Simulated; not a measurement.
# HSBr (triplet): trial inputs and their diagnosis at distance Br1–H2 along a hydrogen transfer = 1.993 Å

1 input is run for HSBr (triplet) as typed; the log has to tell whether the result can be used and what must change.

Computed with an electronic-structure code, Gaussian basis. Level: the settings change from run to run.

7 further runs of the same task are left out: 4 that didn't finish, 3 set aside as unsound or not needed.

## 1. The geometry

The geometry derives from fragments relaxed apart (PBE0/def2-TZVP) and kept rigid, so it is no stationary point. A hydrogen atom is moved between rigid fragments. No spin-orbit coupling is included. 

3 atoms, charge 0, spin multiplicity 3.

Atoms are counted from 1 here; the program's logs count them from 0.

Bond lengths: H2–S3 1.609 Å.

## 2. Attempt 1

Contents of in.yaml:

```yaml
crystal:
  periodic: [false, false, false]
  atoms:
    - {symbol: Br, position_ang: [0.000000, 0.000000, -1.865000]}
    - {symbol: H, position_ang: [0.000000, 0.000000, 0.128000]}
    - {symbol: S, position_ang: [0.000000, 0.000000, 1.737000]}
basis:
  gaussian: {orbitals: "6-31G*"}
magnetization: {spin_polarized: false, initial_magnetization: 2}
correlation: {method: sc_nevpt2, electrons: outside_noble_gas, active_space: {window: {electrons: 4, orbitals: 4}, states: [{multiplicity: 3, irrep: 12, weights: [1]}]}}
scf: {lower_state_search: light}
```

On the command line:

```console
$ dft run in.yaml --threads 1 --pin off --events-out ev --progress --plain --max-ram 2393MiB
```

The program printed:

```text
Functional definition: HF
  name "HF"
  cite "Fock, Z. Phys. 61, 126 (1930) doi:10.1007/BF01340294"
  parent pbe
  exchange = exact_x
  correlation = 0
828 factors; integrals over basis functions are off by at most 1.2e-7 eV
mean field evaluation 1: about -80818.4820 eV, gradient 2.0e1 eV
mean field evaluation 2: about -80818.4888 eV, gradient 2.0e1 eV
mean field evaluation 4: about -80819.5797 eV, gradient 1.2e1 eV
mean field evaluation 8: about -80817.8521 eV, gradient 1.5e1 eV
mean field evaluation 16: about -80820.3942 eV, gradient 3.6e-1 eV
mean field evaluation 32: about -80817.7353 eV, gradient 1.5e-1 eV
mean field evaluation 64: about -80820.6042 eV, gradient 3.4e0 eV
mean field evaluation 96: about -80820.5212 eV, gradient 1.6e-4 eV
mean field evaluation 128: about -80817.7357 eV, gradient 2.6e-6 eV
mean field evaluation 160: about -80820.7225 eV, gradient 1.0e0 eV
mean field evaluation 192: about -80820.5450 eV, gradient 3.6e-3 eV
mean field evaluation 224: about -80820.5450 eV, gradient 3.2e-2 eV
mean field evaluation 256: about -80817.7213 eV, gradient 1.2e-1 eV
mean field -80820.72606638 eV, -2970.1069006838 hartree, gradient 6.1e-6 eV, S^2 2.000000; 18 other end points of the search recorded, 0 dependent functions left out
reference -80820.72606638 eV, -2970.1069006838 hartree; 27, 25 occupied and 29, 31 virtual orbitals, 828 factors
Error: the irrep 12 is not accepted for these orbitals, which take A1, B1, B2, A2, or 1 to 4
```

It took 7 s on 1 thread of Intel Xeon Platinum 8488C, shared host.

**Diagnosis.** The run stopped with an error. The symmetry label isn't in the molecule's group. Fix: name an irrep that the log lists.

## 3. Summary

| attempt | level | ended | cause | time |
| --- | --- | --- | --- | --- |
| 1 | NEVPT2(4,4)/6-31G* | stopped by an error | the symmetry label isn't in the molecule's group | 7 s |

1 stopped by an error.
